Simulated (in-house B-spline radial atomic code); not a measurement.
# Cf¹⁶⁺: binding energies from hole states

Aim: the cost of two holes at once in Cf¹⁶⁺, against the sum of the two single holes.

Method: Dirac-Hartree-Fock, average of configuration, Fermi nucleus, basis-set limit. Code: in-house B-spline radial atomic code version 1.

## 1. Starting point

| Property | Result |
| --- | --- |
| element | californium (Z = 98) |
| charge | +16 |
| electrons | 82 |
| configuration | [Xe] 4f14 5d10 5f2 6s2 |
| Hamiltonian | Dirac-Coulomb |
| nucleus | Fermi, rms radius 5.843 fm |

Outer shells as boxes (Hund's rule):

[Xe] 4f14 5d10 5f2 6s2
```
[Xe] core
4f [↑↓][↑↓][↑↓][↑↓][↑↓][↑↓][↑↓]
5d [↑↓][↑↓][↑↓][↑↓][↑↓]
5f [↑ ][↑ ][  ][  ][  ][  ][  ]
6s [↑↓]
```

The boxes draw the filling by Hund's rule, which heavy ions in jj coupling don't follow; these runs average over all states of the configuration.

Settings of the run:

```ini
Z = 98
electrons = 82.0
configuration = [Xe] 4f14 5d10 5f2 6s2
hamiltonian = dirac
method = hf
spin_polarised = False
nucleus = fermi
rms_radius = 5.843482606682491
mass_number = 251
atomic_mass = 251.079587171
speed_of_light = 137.035999084
```

The reference is known from an earlier run: -32986.169175 hartree in all. Up to eight levels, counted from the top:

| orbital | occupation | energy (eV) | <r> (bohr) |
| --- | --- | --- | --- |
| 5s1/2 | 2 | -744.99 | 0.5866 |
| 5p1/2 | 2 | -663.22 | 0.6046 |
| 5p3/2 | 4 | -574.08 | 0.6738 |
| 5d3/2 | 4 | -448.96 | 0.7219 |
| 5d5/2 | 6 | -434.75 | 0.7441 |
| 6s1/2 | 2 | -323.60 | 1.114 |
| 5f5/2 | 0.857143 | -298.16 | 0.8625 |
| 5f7/2 | 1.14286 | -295.70 | 0.8732 |

Single holes known from earlier runs (ΔSCF): 1s 136190.7 eV, 2p1/2 25575.6 eV, 3p1/2 6717.56 eV, 4p1/2 1967.33 eV, 4p3/2 1629.35 eV, 4f5/2 867.59 eV, 5s 742.30 eV.

## 2. The 2p1/2 and 3p1/2 holes

In configurations, a minus sign after the shell means j = l − 1/2 and a plus sign j = l + 1/2; the count of electrons follows.

Changes to the settings of step 1:

```diff
@@ -1,4 +1,4 @@
 Z = 98
-electrons = 82.0
-configuration = [Xe] 4f14 5d10 5f2 6s2
+electrons = 80.0
+configuration = 1s2 2s2 2p-1 2p+4 3s2 3p-1 3p+4 3d10 4s2 4p6 4d10 4f14 5s2 5p6 5d10 5f2 6s2
 hamiltonian = dirac
```

Main fields of the result record, rounded:

```text
{
  "status": "converged",
  "iterations": 15,
  "energy [hartree]": {"total": -31793.714258, "kinetic": 39926.1878327, "nuclear": -81812.326986, "coulomb": 10559.6884892, "exact_exchange": -467.263593928},
  "breit [hartree]": {"gaunt": 46.80255, "retardation": -4.95881, "frequency_dependence": -1.416305},
  "qed [hartree]": {"self_energy": 44.39853, "uehling": -12.24056, "wichmann_kroll": 0.6948355},
  "recoil [hartree]": 0.04213942,
  "total_with_corrections [hartree]": -31720.3918772,
  "orbitals [hartree, bohr; first row names the columns]": [
    ["name", "occ", "eps", "<r>"],
    ["1s1/2", 2.0, -5042.5115, 0.012388],
    ["2s1/2", 2.0, -995.37313, 0.050906],
    ["2p1/2", 1.0, -906.03361, 0.03902],
    ["2p3/2", 4.0, -769.17598, 0.051748],
    ["3s1/2", 2.0, -273.31524, 0.13219],
    ["3p1/2", 1.0, -320.54417, 0.12593],
    ["3p3/2", 4.0, -212.23814, 0.14281],
    ["3d3/2", 4.0, -189.05003, 0.12248],
    ["3d5/2", 6.0, -180.44743, 0.128],
    ["4s1/2", 2.0, -85.285445, 0.28359],
    ["4p1/2", 2.0, -78.202446, 0.28015],
    ["4p3/2", 4.0, -65.364298, 0.31573],
    ["4d3/2", 4.0, -54.296512, 0.30832],
    ["4d5/2", 6.0, -51.948962, 0.3185],
    ["4f5/2", 6.0, -37.116618, 0.2999],
    ["4f7/2", 8.0, -36.479421, 0.30457],
    ["5s1/2", 2.0, -30.586715, 0.57106],
    ["5p1/2", 2.0, -27.50471, 0.58642],
    ["5p3/2", 4.0, -24.02189, 0.65097],
    ["5d3/2", 4.0, -19.273461, 0.69],
    ["5d5/2", 6.0, -18.701967, 0.71021],
    ["5f5/2", 0.85714, -13.376432, 0.80106],
    ["5f7/2", 1.1429, -13.269629, 0.81047],
    ["6s1/2", 2.0, -13.857945, 1.0654]
  ],
  "sum_r [bohr^k]": {"-1": 835.0644, "1": 28.04643, "2": 16.72516},
  "energy_minus_base [hartree]": 1192.45492,
  "energy_minus_base_with_corrections [hartree]": 1186.42793
}
```

Wall time 1.2 s (1 thread, shared host).

energy_minus_base is the energy less that of the reference run.

## 3. The 4p3/2 and 4p1/2 holes

Settings of the run:

```ini
Z = 98
electrons = 80.0
configuration = 1s2 2s2 2p6 3s2 3p6 3d10 4s2 4p-1 4p+3 4d10 4f14 5s2 5p6 5d10 5f2 6s2
hamiltonian = dirac
method = hf
spin_polarised = False
nucleus = fermi
rms_radius = 5.843482606682491
mass_number = 251
atomic_mass = 251.079587171
speed_of_light = 137.035999084
```

Main fields:

```text
{
  "status": "converged",
  "iterations": 9,
  "energy [hartree]": {"total": -32851.966899, "kinetic": 41682.1260737, "nuclear": -84916.0099661, "coulomb": 10878.9456025, "exact_exchange": -497.028609089},
  "breit [hartree]": {"gaunt": 52.63703, "retardation": -5.495846, "frequency_dependence": -1.358369},
  "qed [hartree]": {"self_energy": 44.83532, "uehling": -12.38697, "wichmann_kroll": 0.7053954},
  "recoil [hartree]": 0.03975691,
  "total_with_corrections [hartree]": -32772.9905741,
  "orbitals [hartree, bohr; first row names the columns]": [
    ["name", "occ", "eps", "<r>"],
    ["1s1/2", 2.0, -5014.9597, 0.0124],
    ["2s1/2", 2.0, -981.05446, 0.051133],
    ["2p1/2", 2.0, -947.86931, 0.041058],
    ["2p3/2", 4.0, -754.07914, 0.052098],
    ["3s1/2", 2.0, -268.18093, 0.13339],
    ["3p1/2", 2.0, -252.95028, 0.12504],
    ["3p3/2", 4.0, -207.14727, 0.14468],
    ["3d3/2", 4.0, -183.74136, 0.12432],
    ["3d5/2", 6.0, -174.86783, 0.13003],
    ["4s1/2", 2.0, -83.560021, 0.28677],
    ["4p1/2", 1.0, -77.056347, 0.28494],
    ["4p3/2", 3.0, -64.252765, 0.32114],
    ["4d3/2", 4.0, -53.02042, 0.31365],
    ["4d5/2", 6.0, -50.834448, 0.32379],
    ["4f5/2", 6.0, -36.397901, 0.30599],
    ["4f7/2", 8.0, -35.810362, 0.31076],
    ["5s1/2", 2.0, -30.339395, 0.57557],
    ["5p1/2", 2.0, -27.257106, 0.5908],
    ["5p3/2", 4.0, -23.799872, 0.65566],
    ["5d3/2", 4.0, -19.095924, 0.69674],
    ["5d5/2", 6.0, -18.53315, 0.71716],
    ["5f5/2", 0.85714, -13.313111, 0.80699],
    ["5f7/2", 1.1429, -13.205026, 0.81665],
    ["6s1/2", 2.0, -13.785707, 1.0708]
  ],
  "sum_r [bohr^k]": {"-1": 866.7365, "1": 27.94392, "2": 16.88423},
  "energy_minus_base [hartree]": 134.202276,
  "energy_minus_base_with_corrections [hartree]": 133.829237
}
```

Wall time 0.87 s (1 thread, shared host).

## 4. The 4p3/2 and 5s holes

Changes to the settings of step 3:

```diff
@@ -2,3 +2,3 @@
 electrons = 80.0
-configuration = 1s2 2s2 2p6 3s2 3p6 3d10 4s2 4p-1 4p+3 4d10 4f14 5s2 5p6 5d10 5f2 6s2
+configuration = 1s2 2s2 2p6 3s2 3p6 3d10 4s2 4p-2 4p+3 4d10 4f14 5s1 5p6 5d10 5f2 6s2
 hamiltonian = dirac
```

Main fields:

```text
{
  "status": "converged",
  "iterations": 9,
  "energy [hartree]": {"total": -32897.5514808, "kinetic": 41756.2512375, "nuclear": -85089.7029177, "coulomb": 10936.5869936, "exact_exchange": -500.686794205},
  "breit [hartree]": {"gaunt": 52.85691, "retardation": -5.517453, "frequency_dependence": -1.351624},
  "qed [hartree]": {"self_energy": 44.80957, "uehling": -12.38112, "wichmann_kroll": 0.7052521},
  "recoil [hartree]": 0.03959733,
  "total_with_corrections [hartree]": -32818.3903358,
  "orbitals [hartree, bohr; first row names the columns]": [
    ["name", "occ", "eps", "<r>"],
    ["1s1/2", 2.0, -5013.236, 0.0124],
    ["2s1/2", 2.0, -979.71161, 0.051142],
    ["2p1/2", 2.0, -946.57428, 0.041059],
    ["2p3/2", 4.0, -752.74925, 0.052107],
    ["3s1/2", 2.0, -267.10714, 0.13346],
    ["3p1/2", 2.0, -251.99416, 0.12496],
    ["3p3/2", 4.0, -206.09868, 0.14476],
    ["3d3/2", 4.0, -182.68712, 0.12441],
    ["3d5/2", 6.0, -173.79056, 0.13011],
    ["4s1/2", 2.0, -83.062521, 0.28767],
    ["4p1/2", 2.0, -76.241379, 0.28472],
    ["4p3/2", 3.0, -63.681154, 0.32204],
    ["4d3/2", 4.0, -52.620032, 0.31468],
    ["4d5/2", 6.0, -50.224079, 0.32528],
    ["4f5/2", 6.0, -35.795009, 0.30826],
    ["4f7/2", 8.0, -35.137036, 0.31323],
    ["5s1/2", 1.0, -30.187868, 0.58121],
    ["5p1/2", 2.0, -26.979421, 0.5948],
    ["5p3/2", 4.0, -23.540996, 0.66047],
    ["5d3/2", 4.0, -18.951431, 0.70168],
    ["5d5/2", 6.0, -18.384487, 0.72253],
    ["5f5/2", 0.85714, -13.219443, 0.81435],
    ["5f7/2", 1.1429, -13.110416, 0.82418],
    ["6s1/2", 2.0, -13.720779, 1.0728]
  ],
  "sum_r [bohr^k]": {"-1": 868.5087, "1": 27.80862, "2": 16.81279},
  "energy_minus_base [hartree]": 88.6176938,
  "energy_minus_base_with_corrections [hartree]": 88.4294749
}
```

It took 0.9 s on 1 thread, shared host.

Radial density 4πr²n(r) and radial functions P(r) = rR(r):

| r (bohr) | 4πr²n | 4p3/2 | 5s1/2 | 5f7/2 |
| --- | --- | --- | --- | --- |
| 0.00134 | 45.92 | 0.0134 | 0.2196 | 0.0000 |
| 0.00203 | 72.00 | 0.0281 | 0.2680 | 0.0000 |
| 0.00309 | 105.5 | 0.0584 | 0.3096 | 0.0000 |
| 0.00469 | 138.7 | 0.1173 | 0.3238 | 0.0000 |
| 0.00712 | 157.2 | 0.2257 | 0.2782 | 0.0001 |
| 0.0108 | 150.2 | 0.4052 | 0.1343 | 0.0003 |
| 0.0164 | 136.5 | 0.6523 | -0.1217 | 0.0015 |
| 0.0249 | 159.3 | 0.8670 | -0.4018 | 0.0062 |
| 0.0379 | 192.2 | 0.7741 | -0.4487 | 0.0245 |
| 0.0575 | 164.5 | 0.0527 | 0.0033 | 0.0834 |
| 0.0873 | 174.3 | -1.0158 | 0.6266 | 0.2354 |
| 0.133 | 168.9 | -0.9947 | 0.3080 | 0.5079 |
| 0.201 | 122.7 | 0.8185 | -0.8235 | 0.7140 |
| 0.306 | 125.5 | 2.0729 | -0.3922 | 0.4109 |
| 0.465 | 51.37 | 1.1588 | 1.3609 | -0.5308 |
| 0.706 | 38.39 | 0.2041 | 1.2933 | -1.2410 |
| 1.07 | 10.82 | 0.0122 | 0.3101 | -0.9138 |
| 1.63 | 0.7182 | 0.0004 | 0.0192 | -0.2351 |
| 2.47 | 0.003131 | 0.0000 | 0.0005 | -0.0143 |
| 3.75 | 1.266e-07 | 0.0000 | 0.0000 | -0.0001 |

Clear maxima of the radial density (full grid of the record): 0.0071, 0.038, 0.11, 0.25 bohr.

X-ray form factor of the spherical density:

| sinθ/λ (1/Å) | f (electrons) |
| --- | --- |
| 0 | 80.000 |
| 0.1 | 78.782 |
| 0.2 | 75.373 |
| 0.3 | 70.404 |
| 0.4 | 64.664 |
| 0.6 | 53.458 |
| 0.8 | 44.601 |
| 1 | 38.093 |
| 1.4 | 28.921 |
| 1.8 | 22.256 |
| 2.5 | 15.455 |
| 4 | 9.882 |
| 6 | 5.677 |

## 5. The 1s and 4f5/2 holes

Changes to the settings of step 4:

```diff
@@ -2,3 +2,3 @@
 electrons = 80.0
-configuration = 1s2 2s2 2p6 3s2 3p6 3d10 4s2 4p-2 4p+3 4d10 4f14 5s1 5p6 5d10 5f2 6s2
+configuration = 1s1 2s2 2p6 3s2 3p6 3d10 4s2 4p6 4d10 4f-5 4f+8 5s2 5p6 5d10 5f2 6s2
 hamiltonian = dirac
```

Main fields:

```text
{
  "status": "converged",
  "iterations": 9,
  "energy [hartree]": {"total": -27947.0789344, "kinetic": 34721.2016097, "nuclear": -72754.3653985, "coulomb": 10510.5710082, "exact_exchange": -424.486153829},
  "breit [hartree]": {"gaunt": 28.59447, "retardation": -3.780371, "frequency_dependence": -0.756038},
  "qed [hartree]": {"self_energy": 28.58, "uehling": -7.636674, "wichmann_kroll": 0.4346073},
  "recoil [hartree]": 0.0363395,
  "total_with_corrections [hartree]": -27901.6066003,
  "orbitals [hartree, bohr; first row names the columns]": [
    ["name", "occ", "eps", "<r>"],
    ["1s1/2", 1.0, -5081.4623, 0.012379],
    ["2s1/2", 2.0, -997.43461, 0.050705],
    ["2p1/2", 2.0, -970.30785, 0.040503],
    ["2p3/2", 4.0, -769.25855, 0.051575],
    ["3s1/2", 2.0, -272.81741, 0.13213],
    ["3p1/2", 2.0, -258.81024, 0.12325],
    ["3p3/2", 4.0, -211.20461, 0.14295],
    ["3d3/2", 4.0, -187.52141, 0.12273],
    ["3d5/2", 6.0, -178.30607, 0.12854],
    ["4s1/2", 2.0, -85.080743, 0.28405],
    ["4p1/2", 2.0, -78.257544, 0.28045],
    ["4p3/2", 4.0, -65.160454, 0.31652],
    ["4d3/2", 4.0, -53.828277, 0.30994],
    ["4d5/2", 6.0, -51.552089, 0.32037],
    ["4f5/2", 5.0, -36.678828, 0.30277],
    ["4f7/2", 8.0, -36.066329, 0.30774],
    ["5s1/2", 2.0, -30.57772, 0.57145],
    ["5p1/2", 2.0, -27.568761, 0.58575],
    ["5p3/2", 4.0, -23.9975, 0.65183],
    ["5d3/2", 4.0, -19.21223, 0.69215],
    ["5d5/2", 6.0, -18.632569, 0.71286],
    ["5f5/2", 0.85714, -13.305148, 0.8064],
    ["5f7/2", 1.1429, -13.212808, 0.81484],
    ["6s1/2", 2.0, -13.857982, 1.0655]
  ],
  "sum_r [bohr^k]": {"-1": 742.5439, "1": 27.99935, "2": 16.74661},
  "energy_minus_base [hartree]": 5039.09024,
  "energy_minus_base_with_corrections [hartree]": 5005.21321
}
```

It took 0.88 s on 1 thread, shared host.

## 6. The 1s and 1s holes

Changes to the settings of step 5:

```diff
@@ -2,3 +2,3 @@
 electrons = 80.0
-configuration = 1s1 2s2 2p6 3s2 3p6 3d10 4s2 4p6 4d10 4f-5 4f+8 5s2 5p6 5d10 5f2 6s2
+configuration = 2s2 2p6 3s2 3p6 3d10 4s2 4p6 4d10 4f14 5s2 5p6 5d10 5f2 6s2
 hamiltonian = dirac
```

Main fields:

```text
{
  "status": "converged",
  "iterations": 9,
  "energy [hartree]": {"total": -22905.7674248, "kinetic": 27525.7084077, "nuclear": -60278.3572665, "coulomb": 10272.109363, "exact_exchange": -425.227929129},
  "breit [hartree]": {"gaunt": 18.5376, "retardation": -1.915547, "frequency_dependence": -0.09851254},
  "qed [hartree]": {"self_energy": 11.98789, "uehling": -2.786885, "wichmann_kroll": 0.1583786},
  "recoil [hartree]": 0.03324997,
  "total_with_corrections [hartree]": -22879.8512507,
  "orbitals [hartree, bohr; first row names the columns]": [
    ["name", "occ", "eps", "<r>"],
    ["2s1/2", 2.0, -1014.718, 0.050301],
    ["2p1/2", 2.0, -993.98859, 0.039948],
    ["2p3/2", 4.0, -785.3453, 0.051042],
    ["3s1/2", 2.0, -277.54883, 0.13085],
    ["3p1/2", 2.0, -264.83802, 0.12159],
    ["3p3/2", 4.0, -215.30581, 0.1413],
    ["3d3/2", 4.0, -191.61391, 0.12116],
    ["3d5/2", 6.0, -181.85359, 0.12697],
    ["4s1/2", 2.0, -86.147771, 0.28145],
    ["4p1/2", 2.0, -79.653829, 0.27698],
    ["4p3/2", 4.0, -66.006114, 0.31332],
    ["4d3/2", 4.0, -54.647016, 0.3064],
    ["4d5/2", 6.0, -52.126715, 0.31717],
    ["4f5/2", 6.0, -36.924452, 0.29998],
    ["4f7/2", 8.0, -36.231301, 0.3051],
    ["5s1/2", 2.0, -30.801653, 0.56757],
    ["5p1/2", 2.0, -27.858072, 0.58024],
    ["5p3/2", 4.0, -24.175921, 0.64715],
    ["5d3/2", 4.0, -19.339878, 0.68713],
    ["5d5/2", 6.0, -18.729955, 0.70854],
    ["5f5/2", 0.85714, -13.330122, 0.80316],
    ["5f7/2", 1.1429, -13.21472, 0.81336],
    ["6s1/2", 2.0, -13.926804, 1.0603]
  ],
  "sum_r [bohr^k]": {"-1": 615.1415, "1": 28.06323, "2": 16.62159},
  "energy_minus_base [hartree]": 10080.4018,
  "energy_minus_base_with_corrections [hartree]": 10026.9686
}
```

It took 0.82 s on 1 thread, shared host.

## 7. Binding energies

| two holes | ΔSCF (eV) | less the two single holes (eV) |
| --- | --- | --- |
| 2p1/2 and 3p1/2 | 32448.4 | 155.17 |
| 4p3/2 and 4p1/2 | 3651.83 | 55.15 |
| 4p3/2 and 5s | 2411.41 | 39.76 |
| 1s and 4f5/2 | 137120.6 | 62.34 |
| 1s and 1s | 274301.7 | 1920.30 |

**Reading.** Two holes cost more than the sum of each, because the second electron leaves a more charged ion. The excess runs from 39.8 eV (4p3/2 and 5s) to 1920.3 eV (1s and 1s); it tends to be largest where both holes are compact. Two partly filled shells share a symmetry and can mix in the average, which may lower the energy, in these hole states: 2p1/2 and 3p1/2; 1s and 4f5/2; 4f5/2. Values are for the free ion, measured from the vacuum level.
